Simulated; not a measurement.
# PdSiH₃+ (singlet): one geometry, many settings at distance Si2–H3 = 1.200 Å

Aim: run PdSiH₃+ (singlet) at one geometry under a spread of methods and options, and see what each costs and gives.

Computed with an electronic-structure code, Gaussian basis. Level: the settings change from run to run.

19 further runs of the same task are left out: 3 for a mislabelled method, 9 that didn't finish, 7 set aside as unsound or not needed.

### Step 1. The geometry

The geometry derives from a PBE0/def2-TZVP stationary point (not a proven minimum). One bond is set to the value named and the two fragments are kept rigid. No spin-orbit coupling is included. Elements past krypton take def2 core potentials.

5 atoms, charge 1, spin multiplicity 1.

Atoms are counted from 1 here; the program's logs count them from 0.

Bond lengths: Pd1–Si2 2.178 Å, Pd1–H5 1.643 Å, Si2–H3 1.200 Å, Si2–H4 1.477 Å, Si2–H5 1.719 Å. Angles: Si2–Pd1–H5 51.2°, Pd1–Si2–H3 122.5°, Pd1–Si2–H4 122.5°, Pd1–Si2–H5 48.1°, H3–Si2–H4 113.8°, H3–Si2–H5 115.7°, H4–Si2–H5 115.7°, Pd1–H5–Si2 80.7°.

### Step 2. HF/def2-SVP

The input, in.yaml:

```yaml
crystal:
  periodic: [false, false, false]
  atoms:
    - {symbol: Pd, position_ang: [-0.008645, -0.001701, 0.494687]}
    - {symbol: Si, position_ang: [-0.003088, -0.001701, -1.682935]}
    - {symbol: H, position_ang: [-0.123432, -1.006751, -2.327445]}
    - {symbol: H, position_ang: [-0.151231, 1.235508, -2.476323]}
    - {symbol: H, position_ang: [1.273459, -0.001701, -0.532356]}
basis:
  gaussian: {orbitals: def2-SVP}
total_charge: 1
magnetization: {spin_polarized: false}
hamiltonian: {xc: hf}
scf: {lower_state_search: off}
output: {orbitals: {seedname: orbitals}}
```

Command:

```sh
$ dft run in.yaml --threads 1 --pin off --events-out ev --progress --plain --max-ram 2393MiB
```

Standard output:

```text
Functional definition: HF
  name "HF"
  cite "Fock, Z. Phys. 61, 126 (1930) doi:10.1007/BF01340294"
  parent pbe
  exchange = exact_x
  correlation = 0
these checks for a lower state are left out or cut short: stability, starts, cluster_reference, orbital_swaps, neighbouring_geometries, increment
652 factors; integrals over basis functions are off by at most 1.2e-3 eV
mean field evaluation 1: about -11342.2562 eV, gradient 6.6e1 eV
mean field evaluation 2: about -11342.3171 eV, gradient 6.6e1 eV
mean field evaluation 4: about -11354.0530 eV, gradient 5.5e0 eV
mean field evaluation 8: about -11354.2881 eV, gradient 1.0e0 eV
mean field evaluation 16: about -11354.3054 eV, gradient 2.9e-6 eV
mean field -11354.30544437 eV, -417.2630288559 hartree, gradient 3.0e-6 eV, S^2 0.000000; 0 other end points of the search recorded, 0 dependent functions left out
reference -11354.30544437 eV, -417.2630288559 hartree; 17, 17 occupied and 47, 47 virtual orbitals, 652 factors
Total energy: -11354.30544437 eV, -417.2630288559 hartree
Checks for a lower state left out: stability, starts, cluster_reference, orbital_swaps, neighbouring_geometries, increment
```

It took 0.54 s on 1 thread of Intel Xeon Platinum 8488C, shared host.

### Step 3. MP2 on RHF/def2-SVP

in.yaml: that of step 2 with these lines changed.

```diff
@@ -12,4 +12,4 @@
 magnetization: {spin_polarized: false}
-hamiltonian: {xc: hf}
+correlation: {method: mp2, electrons: valence}
 scf: {lower_state_search: off}
-output: {orbitals: {seedname: orbitals}}
+output: {forces: true}
```

Same command.

Standard output:

```text
Functional definition: HF
  name "HF"
  cite "Fock, Z. Phys. 61, 126 (1930) doi:10.1007/BF01340294"
  parent pbe
  exchange = exact_x
  correlation = 0
these checks for a lower state are left out or cut short: starts, cluster_reference, orbital_swaps, neighbouring_geometries, increment
652 factors; integrals over basis functions are off by at most 1.2e-3 eV
mean field evaluation 1: about -11342.2562 eV, gradient 6.6e1 eV
mean field evaluation 2: about -11342.3171 eV, gradient 6.6e1 eV
mean field evaluation 4: about -11354.0530 eV, gradient 5.5e0 eV
mean field evaluation 8: about -11354.2881 eV, gradient 1.0e0 eV
mean field evaluation 16: about -11354.3054 eV, gradient 2.9e-6 eV
mean field -11354.30544437 eV, -417.2630288559 hartree, gradient 3.0e-6 eV, S^2 0.000000; 0 other end points of the search recorded, 0 dependent functions left out; unrestricted orbitals would lower it
5 core orbitals not correlated: weight in the atoms' cores, before any rotation towards them, 1.000 or more for the frozen orbitals, at most 0.000 for the correlated occupied ones
reference -11354.30544437 eV, -417.2630288559 hartree; 12, 12 occupied and 47, 47 virtual orbitals, 652 factors
second order -12.96022615 eV of doubles, -0.00000000 eV of singles
the calculation of the forces begins
Total energy: -11367.26567052 eV, -417.7393083822 hartree
Atom 0 at    -0.008645    -0.001701     0.494687 Å, force     0.431131     0.032548    -0.108682 eV/Å
Atom 1 at    -0.003088    -0.001701    -1.682935 Å, force     0.944423     8.496044     5.120530 eV/Å
Atom 2 at    -0.123432    -1.006751    -2.327445 Å, force    -0.954493    -8.442477    -5.396545 eV/Å
Atom 3 at    -0.151231     1.235508    -2.476323 Å, force     0.055196    -0.085430     0.125551 eV/Å
Atom 4 at     1.273459    -0.001701    -0.532356 Å, force    -0.476256    -0.000684     0.259146 eV/Å
Dipole moment:    -0.112939    -0.016884    -0.452041 e Å
Checks for a lower state left out: starts, cluster_reference, orbital_swaps, neighbouring_geometries, increment
```

Run time: 1.7 s. Hardware: 1 thread of Intel Xeon Platinum 8488C, shared host.

### Step 4. HF/def2-SVP

in.yaml: that of step 3 with these lines changed.

```diff
@@ -12,4 +12,4 @@
 magnetization: {spin_polarized: false}
-correlation: {method: mp2, electrons: valence}
-scf: {lower_state_search: off}
-output: {forces: true}
+hamiltonian: {xc: hf}
+scf: {lower_state_search: light}
+output: {orbitals: {seedname: orbitals}}
```

Same command.

Standard output:

```text
Functional definition: HF
  name "HF"
  cite "Fock, Z. Phys. 61, 126 (1930) doi:10.1007/BF01340294"
  parent pbe
  exchange = exact_x
  correlation = 0
652 factors; integrals over basis functions are off by at most 1.2e-3 eV
mean field evaluation 1: about -11342.2562 eV, gradient 6.6e1 eV
mean field evaluation 2: about -11342.3171 eV, gradient 6.6e1 eV
mean field evaluation 4: about -11354.0530 eV, gradient 5.5e0 eV
mean field evaluation 8: about -11354.2881 eV, gradient 1.0e0 eV
mean field evaluation 16: about -11335.5685 eV, gradient 6.2e1 eV
mean field evaluation 32: about -11345.4203 eV, gradient 1.1e1 eV
mean field -11354.30544437 eV, -417.2630288559 hartree, gradient 3.9e-5 eV, S^2 0.000000; 0 other end points of the search recorded, 0 dependent functions left out
reference -11354.30544437 eV, -417.2630288559 hartree; 17, 17 occupied and 47, 47 virtual orbitals, 652 factors
Total energy: -11354.30544437 eV, -417.2630288559 hartree
```

It took 0.72 s on 1 thread of Intel Xeon Platinum 8488C, shared host.

### Step 5. CCSD(T) on RHF/def2-SVP

in.yaml: that of step 4 with these lines changed.

```diff
@@ -12,4 +12,3 @@
 magnetization: {spin_polarized: false}
-hamiltonian: {xc: hf}
-scf: {lower_state_search: light}
-output: {orbitals: {seedname: orbitals}}
+correlation: {method: ccsd_t, electrons: outside_noble_gas}
+scf: {lower_state_search: off}
```

Same command.

Standard output:

```text
Functional definition: HF
  name "HF"
  cite "Fock, Z. Phys. 61, 126 (1930) doi:10.1007/BF01340294"
  parent pbe
  exchange = exact_x
  correlation = 0
these checks for a lower state are left out or cut short: stability, starts, cluster_reference, orbital_swaps, neighbouring_geometries, increment
652 factors; integrals over basis functions are off by at most 1.2e-3 eV
mean field evaluation 1: about -11342.2562 eV, gradient 6.6e1 eV
mean field evaluation 2: about -11342.3171 eV, gradient 6.6e1 eV
mean field evaluation 4: about -11354.0530 eV, gradient 5.5e0 eV
mean field evaluation 8: about -11354.2881 eV, gradient 1.0e0 eV
mean field evaluation 16: about -11354.3054 eV, gradient 2.9e-6 eV
mean field -11354.30544437 eV, -417.2630288559 hartree, gradient 3.0e-6 eV, S^2 0.000000; 0 other end points of the search recorded, 0 dependent functions left out
9 core orbitals not correlated: weight in the atoms' cores, before any rotation towards them, 1.000 or more for the frozen orbitals, at most 0.000 for the correlated occupied ones
reference -11354.30544437 eV, -417.2630288559 hartree; 8, 8 occupied and 47, 47 virtual orbitals, 652 factors
second order -9.75814063 eV of doubles, -0.00000000 eV of singles
cycle   1  -9.50230631 eV  change    2.6e-1 eV  update   1.1e-1
cycle   2  -9.81130366 eV  change   -3.1e-1 eV  update   4.4e-2
cycle   3  -9.92671082 eV  change   -1.2e-1 eV  update   2.1e-2
cycle   4  -9.91814007 eV  change    8.6e-3 eV  update   8.7e-3
cycle   5  -9.91544371 eV  change    2.7e-3 eV  update   5.3e-3
cycle   6  -9.91754937 eV  change   -2.1e-3 eV  update   2.9e-3
cycle   7  -9.91781623 eV  change   -2.7e-4 eV  update   1.7e-3
cycle   8  -9.91766075 eV  change    1.6e-4 eV  update   7.6e-4
cycle   9  -9.91795652 eV  change   -3.0e-4 eV  update   3.5e-4
cycle  10  -9.91783873 eV  change    1.2e-4 eV  update   1.8e-4
cycle  11  -9.91784712 eV  change   -8.4e-6 eV  update   1.0e-4
cycle  12  -9.91793417 eV  change   -8.7e-5 eV  update   6.2e-5
cycle  13  -9.91788312 eV  change    5.1e-5 eV  update   3.6e-5
cycle  14  -9.91791696 eV  change   -3.4e-5 eV  update   1.9e-5
cycle  15  -9.91791134 eV  change    5.6e-6 eV  update   8.8e-6
perturbative correction -0.40841317 eV, -0.0150089072 hartree
Total energy: -11364.63176887 eV, -417.6425142821 hartree
Checks for a lower state left out: stability, starts, cluster_reference, orbital_swaps, neighbouring_geometries, increment
```

Run time: 1.6 s. Hardware: 1 thread of Intel Xeon Platinum 8488C, shared host.

From the report: correlation -10.3263 eV; T1 0.021; largest double amplitude 0.04.

### Step 6. MP2 on RHF/def2-SVP

in.yaml: that of step 5 with these lines changed.

```diff
@@ -9,6 +9,5 @@
 basis:
-  gaussian: {orbitals: def2-SVP}
+  gaussian: {orbitals: def2-SVP, point_charges: [{charge: 1.00, position_ang: [4.929, -0.185, 0.932]}]}
 total_charge: 1
 magnetization: {spin_polarized: false}
-correlation: {method: ccsd_t, electrons: outside_noble_gas}
-scf: {lower_state_search: off}
+correlation: {method: mp2, electrons: valence}
```

Same command.

Standard output:

```text
Functional definition: HF
  name "HF"
  cite "Fock, Z. Phys. 61, 126 (1930) doi:10.1007/BF01340294"
  parent pbe
  exchange = exact_x
  correlation = 0
652 factors; integrals over basis functions are off by at most 1.2e-3 eV
mean field evaluation 1: about -11339.6943 eV, gradient 6.6e1 eV
mean field evaluation 2: about -11339.7580 eV, gradient 6.6e1 eV
mean field evaluation 4: about -11351.4988 eV, gradient 5.4e0 eV
mean field evaluation 8: about -11351.7257 eV, gradient 9.6e-1 eV
mean field evaluation 16: about -11351.7417 eV, gradient 2.1e-6 eV
mean field evaluation 32: about -11351.6222 eV, gradient 2.5e0 eV
mean field -11351.74174466 eV, -417.1688146292 hartree, gradient 2.2e-6 eV, S^2 0.000000; 0 other end points of the search recorded, 0 dependent functions left out; unrestricted orbitals would lower it
5 core orbitals not correlated: weight in the atoms' cores, before any rotation towards them, 1.000 or more for the frozen orbitals, at most 0.000 for the correlated occupied ones
reference -11351.74174466 eV, -417.1688146292 hartree; 12, 12 occupied and 47, 47 virtual orbitals, 652 factors
second order -12.93925243 eV of doubles, -0.00000000 eV of singles
Total energy: -11364.68099709 eV, -417.6443233856 hartree
```

Run time: 0.84 s. Hardware: 1 thread of Intel Xeon Platinum 8488C, shared host.

### Step 7. BCCD(T) on RHF/def2-SVP

in.yaml: that of step 6 with these lines changed.

```diff
@@ -9,5 +9,6 @@
 basis:
-  gaussian: {orbitals: def2-SVP, point_charges: [{charge: 1.00, position_ang: [4.929, -0.185, 0.932]}]}
+  gaussian: {orbitals: def2-SVP}
 total_charge: 1
 magnetization: {spin_polarized: false}
-correlation: {method: mp2, electrons: valence}
+correlation: {method: bccd_t, electrons: valence}
+accuracy: high
```

Launched as before.

Standard output:

```text
Functional definition: HF
  name "HF"
  cite "Fock, Z. Phys. 61, 126 (1930) doi:10.1007/BF01340294"
  parent pbe
  exchange = exact_x
  correlation = 0
1364 factors; integrals over basis functions are off by at most 3.9e-9 eV
mean field evaluation 1: about -11342.1790 eV, gradient 6.6e1 eV
mean field evaluation 2: about -11342.2889 eV, gradient 6.6e1 eV
mean field evaluation 4: about -11354.0461 eV, gradient 5.5e0 eV
mean field evaluation 8: about -11354.2884 eV, gradient 1.0e0 eV
mean field evaluation 16: about -11354.3056 eV, gradient 3.0e-8 eV
mean field evaluation 32: about -11343.1521 eV, gradient 2.5e1 eV
mean field evaluation 64: about -11348.4024 eV, gradient 1.5e0 eV
mean field evaluation 96: about -11346.4636 eV, gradient 1.4e-1 eV
mean field evaluation 128: about -11346.3213 eV, gradient 8.7e-2 eV
mean field evaluation 160: about -11342.4745 eV, gradient 1.7e1 eV
mean field -11354.30557477 eV, -417.2630336479 hartree, gradient 3.5e-8 eV, S^2 0.000000; 0 other end points of the search recorded, 0 dependent functions left out; unrestricted orbitals would lower it
5 core orbitals not correlated: weight in the atoms' cores, before any rotation towards them, 1.000 or more for the frozen orbitals, at most 0.000 for the correlated occupied ones
reference -11354.30557477 eV, -417.2630336479 hartree; 12, 12 occupied and 47, 47 virtual orbitals, 1364 factors
second order -12.96025392 eV of doubles, -0.00000000 eV of singles
cycle   1  -12.03114302 eV  change    9.3e-1 eV  update   1.5e-1
cycle   2  -12.61376377 eV  change   -5.8e-1 eV  update   9.6e-2
cycle   3  -12.79642387 eV  change   -1.8e-1 eV  update   2.9e-2
cycle   4  -12.77818440 eV  change    1.8e-2 eV  update   1.5e-2
cycle   5  -12.75830996 eV  change    2.0e-2 eV  update   7.3e-3
cycle   6  -12.76109389 eV  change   -2.8e-3 eV  update   4.2e-3
cycle   7  -12.76023900 eV  change    8.5e-4 eV  update   2.6e-3
cycle   8  -12.75858314 eV  change    1.7e-3 eV  update   1.4e-3
cycle   9  -12.75951723 eV  change   -9.3e-4 eV  update   6.8e-4
cycle  10  -12.75968152 eV  change   -1.6e-4 eV  update   3.3e-4
cycle  11  -12.75934634 eV  change    3.4e-4 eV  update   1.6e-4
cycle  12  -12.75941963 eV  change   -7.3e-5 eV  update   1.2e-4
cycle  13  -12.75950413 eV  change   -8.5e-5 eV  update   7.1e-5
cycle  14  -12.75942909 eV  change    7.5e-5 eV  update   4.6e-5
cycle  15  -12.75951553 eV  change   -8.6e-5 eV  update   2.8e-5
cycle  16  -12.75953813 eV  change   -2.3e-5 eV  update   1.5e-5
cycle  17  -12.75950930 eV  change    2.9e-5 eV  update   7.0e-6
cycle  18  -12.75951455 eV  change   -5.3e-6 eV  update   3.6e-6
cycle  19  -12.75951560 eV  change   -1.0e-6 eV  update   1.5e-6
cycle  20  -12.75951444 eV  change    1.2e-6 eV  update   6.3e-7
cycle  21  -12.75951503 eV  change   -5.9e-7 eV  update   3.3e-7
cycle  22  -12.75951536 eV  change   -3.3e-7 eV  update   1.8e-7
cycle  23  -12.75951525 eV  change    1.1e-7 eV  update   1.0e-7
cycle  24  -12.75951526 eV  change   -1.1e-8 eV  update   6.3e-8
cycle  25  -12.75951527 eV  change   -1.0e-8 eV  update   1.4e-7
cycle  26  -12.75951524 eV  change    3.3e-8 eV  update   5.9e-8
cycle  27  -12.75951525 eV  change   -5.5e-9 eV  update   3.0e-8
cycle  28  -12.75951525 eV  change   -3.0e-9 eV  update   2.0e-8
cycle  29  -12.75951525 eV  change    4.9e-9 eV  update   1.0e-8
cycle  30  -12.75951525 eV  change   -4.7e-9 eV  update   6.9e-9
cycle  31  -12.75951525 eV  change    2.9e-9 eV  update   4.4e-9
cycle  32  -12.75951525 eV  change  -5.8e-10 eV  update   2.8e-9
perturbative correction -0.61752379 eV, -0.0226935808 hartree
Total energy: -11367.68261381 eV, -417.7546307653 hartree
```

Run time: 12 s. Hardware: 1 thread of Intel Xeon Platinum 8488C, shared host; peak memory 0.36 GiB.

From the report: correlation -13.3770 eV; largest double amplitude 0.04.

### Step 8. All runs side by side

| level | correlated | functions | energy (eV) | time |
| --- | --- | --- | --- | --- |
| HF/def2-SVP |  | 64 | -11354.3054 | 0.54 s |
| MP2 on RHF/def2-SVP | valence | 64 | -11367.2657 | 1.7 s |
| HF/def2-SVP |  | 64 | -11354.3054 | 0.72 s |
| CCSD(T) on RHF/def2-SVP | outside noble gas | 64 | -11364.6318 | 1.6 s |
| MP2 on RHF/def2-SVP (beside a point charge) | valence | 64 | -11364.6810 | 0.84 s |
| BCCD(T) on RHF/def2-SVP | valence | 64 | -11367.6826 | 12 s |

### Step 9. Outcome

| quantity | value |
| --- | --- |
| runs | 6 |
| quickest | HF/def2-SVP, 0.54 s |
| slowest | BCCD(T) on RHF/def2-SVP, 12 s |

**Reading.** Total energies in different bases, with other cores or another treatment of relativity can't be set against each other. BCCD(T) on RHF/def2-SVP took 22 times as long as HF/def2-SVP; the jobs differ in more than the method.
